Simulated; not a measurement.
# C3H9ClO3Zr: a spread of methods and bases

Aim: run C3H9ClO3Zr under a spread of inputs, and see what each costs and gives.

Computed with an electronic-structure code, Gaussian basis. Level: the settings change from run to run.

### Step 1. The molecule

An earlier PBE0-D4 in a triple-zeta def2 set relaxation fixed the geometry. Zr takes a core potential in def2 sets; no spin-orbit term is included.

SMILES `CC(C)[O][Zr]([OH])([OH])[Cl]`, 17 atoms, charge 0, spin multiplicity 1.

Atoms are counted from 1 here; the program's logs count them from 0.

Bond lengths: C1–C2 1.516 Å, C1–H9 1.092 Å, C1–H10 1.092 Å, C1–H11 1.093 Å, C2–C3 1.516 Å, C2–O4 1.404 Å, C2–H12 1.099 Å, C3–H13 1.091 Å, C3–H14 1.093 Å, C3–H15 1.092 Å, O4–Zr5 1.899 Å, Zr5–O6 1.916 Å, Zr5–O7 1.918 Å, Zr5–Cl8 2.386 Å, O6–H16 0.952 Å, O7–H17 0.952 Å. Angles: C2–C1–H9 110.6°, C2–C1–H10 110.7°, C2–C1–H11 110.2°, H9–C1–H10 108.4°, H9–C1–H11 108.4°, H10–C1–H11 108.4°, C1–C2–C3 112.5°, C1–C2–O4 109.7°, C1–C2–H12 108.9°, C3–C2–O4 109.4°, C3–C2–H12 108.9°, O4–C2–H12 107.3°, C2–C3–H13 110.6°, C2–C3–H14 110.2°, C2–C3–H15 110.6°, H13–C3–H14 108.3°, H13–C3–H15 108.5°, H14–C3–H15 108.5° and more.

### Step 2. BLYP/def2-TZVPP

This run has charge -1, multiplicity 2, atoms shaken by 0.03 Å, a grid of angular degree 11, a point charge of 0.50 e beside it, D3(BJ) dispersion.

The input, in.yaml:

```yaml
crystal:
  periodic: [false, false, false]
  atoms:
    - {symbol: C, position_ang: [0.690182, 0.128091, -1.904110]}
    - {symbol: C, position_ang: [1.055808, -0.265493, -0.506318]}
    - {symbol: C, position_ang: [1.396206, -1.709070, -0.242571]}
    - {symbol: O, position_ang: [0.129011, 0.158216, 0.404775]}
    - {symbol: Zr, position_ang: [-1.472348, 0.675268, 1.417286]}
    - {symbol: O, position_ang: [-2.751373, 1.223470, 0.253053]}
    - {symbol: O, position_ang: [-0.980994, 2.047678, 2.608107]}
    - {symbol: Cl, position_ang: [-2.144284, -1.281286, 2.674488]}
    - {symbol: H, position_ang: [1.453905, -0.203241, -2.604365]}
    - {symbol: H, position_ang: [0.466743, 1.214195, -1.982008]}
    - {symbol: H, position_ang: [-0.213337, -0.453461, -2.179442]}
    - {symbol: H, position_ang: [1.955466, 0.351704, -0.257706]}
    - {symbol: H, position_ang: [1.659239, -1.907027, 0.787544]}
    - {symbol: H, position_ang: [0.494324, -2.350765, -0.491200]}
    - {symbol: H, position_ang: [2.223062, -2.022839, -0.893862]}
    - {symbol: H, position_ang: [-3.493204, 1.633986, -0.222546]}
    - {symbol: H, position_ang: [-0.471305, 2.727684, 3.172698]}
basis:
  gaussian: {orbitals: def2-TZVPP, final_grid: {core_spheres: 5, valence_spheres: 4, degree: 11}, point_charges: [{charge: 0.50, position_ang: [5.659, 0.722, 0.233]}]}
total_charge: -1
magnetization: {spin_polarized: true, initial_magnetization: 1}
hamiltonian: {xc: {name: BLYP}, dispersion: d3bj}
output: {forces: true}
```

The run is started by

```bash
$ dft run in.yaml --threads 2 --pin off --events-out ev --progress --plain --max-ram 22528MiB --backend cuda --devices 0, --max-vram 18GiB
```

Output:

```text
Functional definition: BLYP
  name "BLYP"
  cite "Becke, Phys. Rev. A 38, 3098 (1988) doi:10.1103/PhysRevA.38.3098"
  cite "Lee, Yang & Parr, Phys. Rev. B 37, 785 (1988) doi:10.1103/PhysRevB.37.785"
  parameter beta = 0.0042
  parameter a = 0.04918
  parameter b = 0.132
  parameter c = 0.2533
  parameter d = 0.349
  exchange = b88_x(beta = beta)
  correlation = lyp_c(a = a, b = b, c = c, d = d)
2130 factors; their error is unknown
mean field evaluation 1: about -23185.9208 eV, gradient 7.9e1 eV
mean field evaluation 2: about -22955.5345 eV, gradient 2.3e2 eV
mean field evaluation 4: about -23207.8243 eV, gradient 2.9e1 eV
mean field evaluation 8: about -23210.9044 eV, gradient 1.0e0 eV
mean field evaluation 16: about -23210.8794 eV, gradient 7.8e-2 eV
mean field evaluation 32: about -23210.8795 eV, gradient 2.7e-4 eV
mean field evaluation 64: about -23210.5589 eV, gradient 1.4e0 eV
mean field -23210.87947686 eV, -852.9840878755 hartree, gradient 1.1e-5 eV, S^2 0.750123; 8 other end points of the search recorded, 0 dependent functions left out
the calculation of the forces begins
reference -23210.88005665 eV, -852.9841091823 hartree; 41, 40 occupied and 369, 370 virtual orbitals, 2130 factors
Total energy: -23211.73885133 eV, -853.0156693047 hartree
Atom 0 at     0.690182     0.128091    -1.904110 Å, force    -1.370749    -0.605118    -0.968955 eV/Å
Atom 1 at     1.055808    -0.265493    -0.506318 Å, force     1.422205     1.378693     0.946311 eV/Å
Atom 2 at     1.396206    -1.709070    -0.242571 Å, force    -0.898697    -1.368453    -1.326158 eV/Å
Atom 3 at     0.129011     0.158216     0.404775 Å, force    -1.617108    -0.036214     1.149854 eV/Å
Atom 4 at    -1.472348     0.675268     1.417286 Å, force     3.497721    -1.462679     1.300484 eV/Å
Atom 5 at    -2.751373     1.223470     0.253053 Å, force    -3.189417     0.985813    -2.543157 eV/Å
Atom 6 at    -0.980994     2.047678     2.608107 Å, force     0.916058     2.143492     1.951918 eV/Å
Atom 7 at    -2.144284    -1.281286     2.674488 Å, force    -0.269665    -0.410573     0.224967 eV/Å
Atom 8 at     1.453905    -0.203241    -2.604365 Å, force     0.534702     0.153224    -0.324390 eV/Å
Atom 9 at     0.466743     1.214195    -1.982008 Å, force     0.290409    -0.465942     0.068627 eV/Å
Atom 10 at    -0.213337    -0.453461    -2.179442 Å, force     0.046289     0.420750    -0.023026 eV/Å
Atom 11 at     1.955466     0.351704    -0.257706 Å, force     0.465255    -0.195520    -0.151160 eV/Å
Atom 12 at     1.659239    -1.907027     0.787544 Å, force     0.071957     0.131623     0.555988 eV/Å
Atom 13 at     0.494324    -2.350765    -0.491200 Å, force     0.832121     0.370180     0.195038 eV/Å
Atom 14 at     2.223062    -2.022839    -0.893862 Å, force     0.135469    -0.043644    -0.064744 eV/Å
Atom 15 at    -3.493204     1.633986    -0.222546 Å, force     0.117608     0.106485    -0.005930 eV/Å
Atom 16 at    -0.471305     2.727684     3.172698 Å, force    -0.789962    -1.101756    -1.000256 eV/Å
Dipole moment:    -0.358699    -0.594967    -0.412645 e Å
```

Wall time 12 s (1 × H100 (card shared with other runs) with 2 threads of AMD EPYC 7R13, shared host); peak host memory 1 GiB.

Largest force 4.197 eV/Å, ⟨S²⟩ 0.750.

### Step 3. B3LYP/def2-mTZVPP

This run has coordinates scaled by 0.96, density fitting with def2-universal-jkfit.

The input, in.yaml:

```yaml
crystal:
  periodic: [false, false, false]
  atoms:
    - {symbol: C, position_ang: [0.648029, 0.080081, -1.821526]}
    - {symbol: C, position_ang: [1.050960, -0.226433, -0.457396]}
    - {symbol: C, position_ang: [1.328446, -1.641488, -0.263129]}
    - {symbol: O, position_ang: [0.086477, 0.161443, 0.400199]}
    - {symbol: Zr, position_ang: [-1.371917, 0.636047, 1.385950]}
    - {symbol: O, position_ang: [-2.720082, 1.182260, 0.260424]}
    - {symbol: O, position_ang: [-0.918173, 1.982047, 2.557521]}
    - {symbol: Cl, position_ang: [-2.050630, -1.211609, 2.557027]}
    - {symbol: H, position_ang: [1.407532, -0.176848, -2.497550]}
    - {symbol: H, position_ang: [0.444027, 1.102832, -1.926193]}
    - {symbol: H, position_ang: [-0.216689, -0.458374, -2.073918]}
    - {symbol: H, position_ang: [1.917972, 0.326907, -0.224306]}
    - {symbol: H, position_ang: [1.597485, -1.831136, 0.731475]}
    - {symbol: H, position_ang: [0.477520, -2.212501, -0.488696]}
    - {symbol: H, position_ang: [2.112932, -1.952242, -0.885992]}
    - {symbol: H, position_ang: [-3.328372, 1.609402, -0.271138]}
    - {symbol: H, position_ang: [-0.465507, 2.629632, 3.017247]}
basis:
  gaussian: {orbitals: def2-mTZVPP, fitting: {mean_field: def2-universal-jkfit}}
hamiltonian: {xc: {name: B3LYP}}
output: {forces: true}
```

The run is started by

```bash
$ dft run in.yaml --threads 2 --pin off --events-out ev --progress --plain --max-ram 22528MiB --backend cpu
```

Output:

```text
Functional definition: B3LYP
  name "B3LYP"
  cite "Stephens, Devlin, Chabalowski & Frisch, J. Phys. Chem. 98, 11623 (1994) doi:10.1021/j100096a001"
  cite "Becke, Phys. Rev. A 38, 3098 (1988) doi:10.1103/PhysRevA.38.3098"
  cite "Lee, Yang & Parr, Phys. Rev. B 37, 785 (1988) doi:10.1103/PhysRevB.37.785"
  cite "Vosko, Wilk & Nusair, Can. J. Phys. 58, 1200 (1980) doi:10.1139/p80-159"
  parameter a0 = 0.2
  parameter ax = 0.72
  parameter ac = 0.81
  exchange = (1 - a0 - ax)*slater_x + ax*b88_x + a0*exact_x
  correlation = (1 - ac)*vwn_rpa_c + ac*lyp_c
1001 factors; integrals over basis functions are off by at most 9.2e-1 eV
mean field evaluation 1: about -23188.6455 eV, gradient 1.2e2 eV
mean field evaluation 2: about -23111.4321 eV, gradient 2.3e2 eV
mean field evaluation 4: about -23212.9537 eV, gradient 1.5e1 eV
mean field evaluation 8: about -23213.3273 eV, gradient 8.6e-2 eV
mean field evaluation 16: about -23213.3254 eV, gradient 1.7e-4 eV
mean field -23213.32536785 eV, -853.0739727113 hartree, gradient 3.7e-5 eV, S^2 0.000000; 0 other end points of the search recorded, 0 dependent functions left out
the calculation of the forces begins
reference -23213.32574620 eV, -853.0739866155 hartree; 40, 40 occupied and 194, 194 virtual orbitals, 1001 factors
Total energy: -23213.32574620 eV, -853.0739866155 hartree
Atom 0 at     0.648029     0.080081    -1.821526 Å, force    -0.002261     0.173004    -0.663300 eV/Å
Atom 1 at     1.050960    -0.226433    -0.457396 Å, force     0.735426     0.078377    -0.248423 eV/Å
Atom 2 at     1.328446    -1.641488    -0.263129 Å, force     0.315504    -0.611477     0.037922 eV/Å
Atom 3 at     0.086477     0.161443     0.400199 Å, force     0.860294     0.027083    -0.040330 eV/Å
Atom 4 at    -1.371917     0.636047     1.385950 Å, force    -0.645399    -1.043848     0.940494 eV/Å
Atom 5 at    -2.720082     1.182260     0.260424 Å, force    -0.999895    -0.078699    -0.788689 eV/Å
Atom 6 at    -0.918173     1.982047     2.557521 Å, force    -0.357369     0.892683     1.017435 eV/Å
Atom 7 at    -2.050630    -1.211609     2.557027 Å, force    -0.719335    -1.919059     1.228311 eV/Å
Atom 8 at     1.407532    -0.176848    -2.497550 Å, force     1.165006    -0.376756    -1.158600 eV/Å
Atom 9 at     0.444027     1.102832    -1.926193 Å, force    -0.340968     1.640057    -0.244847 eV/Å
Atom 10 at    -0.216689    -0.458374    -2.073918 Å, force    -1.386621    -0.838284    -0.462188 eV/Å
Atom 11 at     1.917972     0.326907    -0.224306 Å, force     1.471124     0.858662     0.309538 eV/Å
Atom 12 at     1.597485    -1.831136     0.731475 Å, force     0.449322    -0.384121     1.587585 eV/Å
Atom 13 at     0.477520    -2.212501    -0.488696 Å, force    -1.332467    -0.970125    -0.346470 eV/Å
Atom 14 at     2.112932    -1.952242    -0.885992 Å, force     1.253854    -0.588400    -0.959584 eV/Å
Atom 15 at    -3.328372     1.609402    -0.271138 Å, force    -1.773602     1.247070    -1.556292 eV/Å
Atom 16 at    -0.465507     2.629632     3.017247 Å, force     1.307387     1.893831     1.347437 eV/Å
Dipole moment:     0.348987     0.544349    -0.461665 e Å
```

Run time: 11 s. Hardware: 2 threads of AMD EPYC 7R13, shared host.

Largest force 2.669 eV/Å, dipole 3.82 D.

### Step 4. PBE-QIDH/def2-mTZVPP

This run has unrestricted orbitals, a grid of angular degree 23.

The input, in.yaml:

```yaml
crystal:
  periodic: [false, false, false]
  atoms:
    - {symbol: C, position_ang: [0.675030, 0.083418, -1.897423]}
    - {symbol: C, position_ang: [1.094750, -0.235868, -0.476454]}
    - {symbol: C, position_ang: [1.383798, -1.709883, -0.274092]}
    - {symbol: O, position_ang: [0.090080, 0.168170, 0.416874]}
    - {symbol: Zr, position_ang: [-1.429080, 0.662549, 1.443698]}
    - {symbol: O, position_ang: [-2.833419, 1.231521, 0.271275]}
    - {symbol: O, position_ang: [-0.956431, 2.064632, 2.664084]}
    - {symbol: Cl, position_ang: [-2.136072, -1.262092, 2.663570]}
    - {symbol: H, position_ang: [1.466179, -0.184217, -2.601614]}
    - {symbol: H, position_ang: [0.462528, 1.148783, -2.006451]}
    - {symbol: H, position_ang: [-0.225717, -0.477473, -2.160331]}
    - {symbol: H, position_ang: [1.997888, 0.340528, -0.233652]}
    - {symbol: H, position_ang: [1.664047, -1.907434, 0.761953]}
    - {symbol: H, position_ang: [0.497417, -2.304689, -0.509058]}
    - {symbol: H, position_ang: [2.200970, -2.033585, -0.922909]}
    - {symbol: H, position_ang: [-3.467054, 1.676460, -0.282436]}
    - {symbol: H, position_ang: [-0.484903, 2.739200, 3.142965]}
basis:
  gaussian: {orbitals: def2-mTZVPP, final_grid: {core_spheres: 8, valence_spheres: 7, degree: 23}}
magnetization: {spin_polarized: true, initial_magnetization: 0}
hamiltonian: {xc: {name: PBE-QIDH}}
```

Launched as before.

Output:

```text
Functional definition: PBE-QIDH
  name "PBE-QIDH"
  cite "Brémond, Sancho-García, Pérez-Jiménez & Adamo, J. Chem. Phys. 141, 031101 (2014) doi:10.1063/1.4890314"
  cite "Perdew, Burke & Ernzerhof, Phys. Rev. Lett. 77, 3865 (1996) doi:10.1103/PhysRevLett.77.3865"
  parameter a = 3^(-1/3)
  parameter c = 1/3
  exchange = (1 - a)*pbe_x + a*exact_x
  correlation = (1 - c)*pbe_c + c*(mp2_os + mp2_ss)
2242 factors; integrals over basis functions are off by at most 1.2e-3 eV
mean field evaluation 1: about -23163.8148 eV, gradient 5.7e1 eV
mean field evaluation 2: about -23163.8193 eV, gradient 5.7e1 eV
mean field evaluation 4: about -23174.9396 eV, gradient 6.8e0 eV
mean field evaluation 8: about -23175.1303 eV, gradient 1.3e-1 eV
mean field evaluation 16: about -23175.1304 eV, gradient 8.4e-5 eV
mean field -23175.13042517 eV, -851.6703344574 hartree, gradient 4.1e-6 eV, S^2 0.000000; 0 other end points of the search recorded, 0 dependent functions left out
11 core orbitals not correlated: weight in the atoms' cores, before any rotation towards them, 1.000 or more for the frozen orbitals, at most 0.000 for the correlated occupied ones
reference -23175.13044923 eV, -851.6703353415 hartree; 29, 29 occupied and 194, 194 virtual orbitals, 2242 factors
second order -46.66860689 eV of doubles, -0.00000000 eV of singles
Total energy: -23190.68665152 eV, -852.2420152315 hartree
```

Wall time 25 s (2 threads of AMD EPYC 7R13, shared host); peak memory 1.1 GiB.

⟨S²⟩ 0.000.

### Step 5. RPA/def2-TZVP

Set apart from the defaults: correlated electrons set to all, high accuracy, the search for lower states set to off.

in.yaml, as its differences from that of step 4:

```diff
@@ -21,4 +21,6 @@
 basis:
-  gaussian: {orbitals: def2-mTZVPP, final_grid: {core_spheres: 8, valence_spheres: 7, degree: 23}}
-magnetization: {spin_polarized: true, initial_magnetization: 0}
-hamiltonian: {xc: {name: PBE-QIDH}}
+  gaussian: {orbitals: def2-TZVP}
+hamiltonian: {xc: {name: PBE}}
+correlation: {method: rpa, electrons: all}
+accuracy: high
+scf: {lower_state_search: off}
```

The run is started by

```bash
$ dft run in.yaml --threads 2 --pin off --events-out ev --progress --plain --max-ram 22528MiB --backend cuda --devices 0, --max-vram 18GiB
```

Output:

```text
Functional definition: PBE
  name "PBE"
  cite "Perdew, Burke & Ernzerhof, Phys. Rev. Lett. 77, 3865 (1996) doi:10.1103/PhysRevLett.77.3865"
  parent pbe
  parameter kappa = 0.804
  parameter beta = 0.06672455060314922
  exchange = pbe_x(kappa = kappa, mu = beta*pi^2/3)
  correlation = pbe_c(beta = beta)
these checks for a lower state are left out or cut short: stability, starts, cluster_reference, orbital_swaps, neighbouring_geometries, increment
5830 factors; integrals over basis functions are off by at most 1.0e-7 eV
mean field evaluation 1: about -23167.2578 eV, gradient 1.3e2 eV
mean field evaluation 2: about -23167.2450 eV, gradient 1.3e2 eV
mean field evaluation 4: about -23187.8484 eV, gradient 6.7e1 eV
mean field evaluation 8: about -23198.5686 eV, gradient 2.8e0 eV
mean field evaluation 16: about -23198.5817 eV, gradient 6.1e-3 eV
mean field evaluation 32: about -23198.5817 eV, gradient 4.7e-8 eV
mean field -23198.58165155 eV, -852.5321511311 hartree, gradient 5.3e-8 eV, S^2 0.000000; 0 other end points of the search recorded, 0 dependent functions left out
reference -23124.37692491 eV, -849.8051777248 hartree; 40, 40 occupied and 277, 277 virtual orbitals, 5830 factors
Total energy: -23206.49926529 eV, -852.8231180692 hartree
Checks for a lower state left out: stability, starts, cluster_reference, orbital_swaps, neighbouring_geometries, increment
```

Run time: 14 s. Hardware: 1 × H100 (card shared with other runs) with 2 threads of AMD EPYC 7R13, shared host; peak host memory 3 GiB.

### Step 6. B2PLYP/def2-SVPD

Options: atoms shaken by 0.08 Å.

The input, in.yaml:

```yaml
crystal:
  periodic: [false, false, false]
  atoms:
    - {symbol: C, position_ang: [0.638562, 0.116911, -1.988455]}
    - {symbol: C, position_ang: [1.085823, -0.124999, -0.551067]}
    - {symbol: C, position_ang: [1.400568, -1.790606, -0.178310]}
    - {symbol: O, position_ang: [0.014722, 0.174925, 0.427171]}
    - {symbol: Zr, position_ang: [-1.383471, 0.680439, 1.530000]}
    - {symbol: O, position_ang: [-2.915227, 1.326015, 0.407773]}
    - {symbol: O, position_ang: [-1.037877, 2.006291, 2.714770]}
    - {symbol: Cl, position_ang: [-2.126463, -1.200182, 2.741720]}
    - {symbol: H, position_ang: [1.584867, -0.162833, -2.691235]}
    - {symbol: H, position_ang: [0.580291, 1.111415, -2.132194]}
    - {symbol: H, position_ang: [-0.187284, -0.470484, -2.026000]}
    - {symbol: H, position_ang: [1.954424, 0.347914, -0.071617]}
    - {symbol: H, position_ang: [1.711783, -1.838674, 0.780692]}
    - {symbol: H, position_ang: [0.258543, -2.471459, -0.615844]}
    - {symbol: H, position_ang: [2.241562, -2.006499, -1.024331]}
    - {symbol: H, position_ang: [-3.491082, 1.630958, -0.386607]}
    - {symbol: H, position_ang: [-0.469635, 2.823139, 3.231088]}
basis:
  gaussian: {orbitals: def2-SVPD}
hamiltonian: {xc: {name: B2PLYP}}
output: {forces: true}
```

The run is started by

```bash
$ dft run in.yaml --threads 2 --pin off --events-out ev --progress --plain --max-ram 22528MiB --backend cpu
```

Output:

```text
Functional definition: B2PLYP
  name "B2PLYP"
  cite "Grimme, J. Chem. Phys. 124, 034108 (2006) doi:10.1063/1.2148954"
  cite "Becke, Phys. Rev. A 38, 3098 (1988) doi:10.1103/PhysRevA.38.3098"
  cite "Lee, Yang & Parr, Phys. Rev. B 37, 785 (1988) doi:10.1103/PhysRevB.37.785"
  parameter a = 0.53
  parameter c = 0.27
  exchange = (1 - a)*b88_x + a*exact_x
  correlation = (1 - c)*lyp_c + c*(mp2_os + mp2_ss)
2545 factors; integrals over basis functions are off by at most 1.1e-3 eV
mean field evaluation 1: about -23152.2714 eV, gradient 8.8e1 eV
mean field evaluation 2: about -23152.4776 eV, gradient 8.8e1 eV
mean field evaluation 4: about -23166.6599 eV, gradient 1.3e1 eV
mean field evaluation 8: about -23167.0514 eV, gradient 1.8e0 eV
mean field evaluation 16: about -23167.0574 eV, gradient 9.0e-4 eV
mean field -23167.05743143 eV, -851.3736574096 hartree, gradient 1.1e-6 eV, S^2 0.000000; 0 other end points of the search recorded, 0 dependent functions left out
11 core orbitals not correlated: weight in the atoms' cores, before any rotation towards them, 1.000 or more for the frozen orbitals, at most 0.000 for the correlated occupied ones
reference -23167.05767811 eV, -851.3736664748 hartree; 29, 29 occupied and 222, 222 virtual orbitals, 2545 factors
second order -50.23832112 eV of doubles, -0.00000000 eV of singles
the calculation of the forces begins
Total energy: -23180.62202481 eV, -851.8721470219 hartree
Atom 0 at     0.638562     0.116911    -1.988455 Å, force     6.479975    -2.022378     1.009120 eV/Å
Atom 1 at     1.085823    -0.124999    -0.551067 Å, force    -0.485736    -3.552227     3.429242 eV/Å
Atom 2 at     1.400568    -1.790606    -0.178310 Å, force    -3.048495     1.479683    -9.225000 eV/Å
Atom 3 at     0.014722     0.174925     0.427171 Å, force     2.402224    -0.162008    -2.538145 eV/Å
Atom 4 at    -1.383471     0.680439     1.530000 Å, force    -3.849517    -1.627238    -2.736429 eV/Å
Atom 5 at    -2.915227     1.326015     0.407773 Å, force    -0.896907     0.589678    -1.840041 eV/Å
Atom 6 at    -1.037877     2.006291     2.714770 Å, force     3.970740     6.969018     5.139416 eV/Å
Atom 7 at    -2.126463    -1.200182     2.741720 Å, force    -0.177246    -0.774629     0.498703 eV/Å
Atom 8 at     1.584867    -0.162833    -2.691235 Å, force    -2.441100    -0.015839     1.372542 eV/Å
Atom 9 at     0.580291     1.111415    -2.132194 Å, force    -1.171462     3.807309    -0.678251 eV/Å
Atom 10 at    -0.187284    -0.470484    -2.026000 Å, force    -2.919422    -1.662878    -1.287191 eV/Å
Atom 11 at     1.954424     0.347914    -0.071617 Å, force     0.166822     0.510180    -0.989856 eV/Å
Atom 12 at     1.711783    -1.838674     0.780692 Å, force     0.811437    -0.722563     3.486614 eV/Å
Atom 13 at     0.258543    -2.471459    -0.615844 Å, force     3.792427     2.012700     1.941025 eV/Å
Atom 14 at     2.241562    -2.006499    -1.024331 Å, force    -1.706239    -0.131484     2.314034 eV/Å
Atom 15 at    -3.491082     1.630958    -0.386607 Å, force     1.782168    -0.944872     2.416061 eV/Å
Atom 16 at    -0.469635     2.823139     3.231088 Å, force    -2.709668    -3.752451    -2.311843 eV/Å
Dipole moment:     0.761082     0.648783    -0.502803 e Å
```

Wall time 74 s (2 threads of AMD EPYC 7R13, shared host); peak memory 1.4 GiB.

Largest force 9.828 eV/Å, dipole 5.38 D.

(Continued in part 2 of 2.)
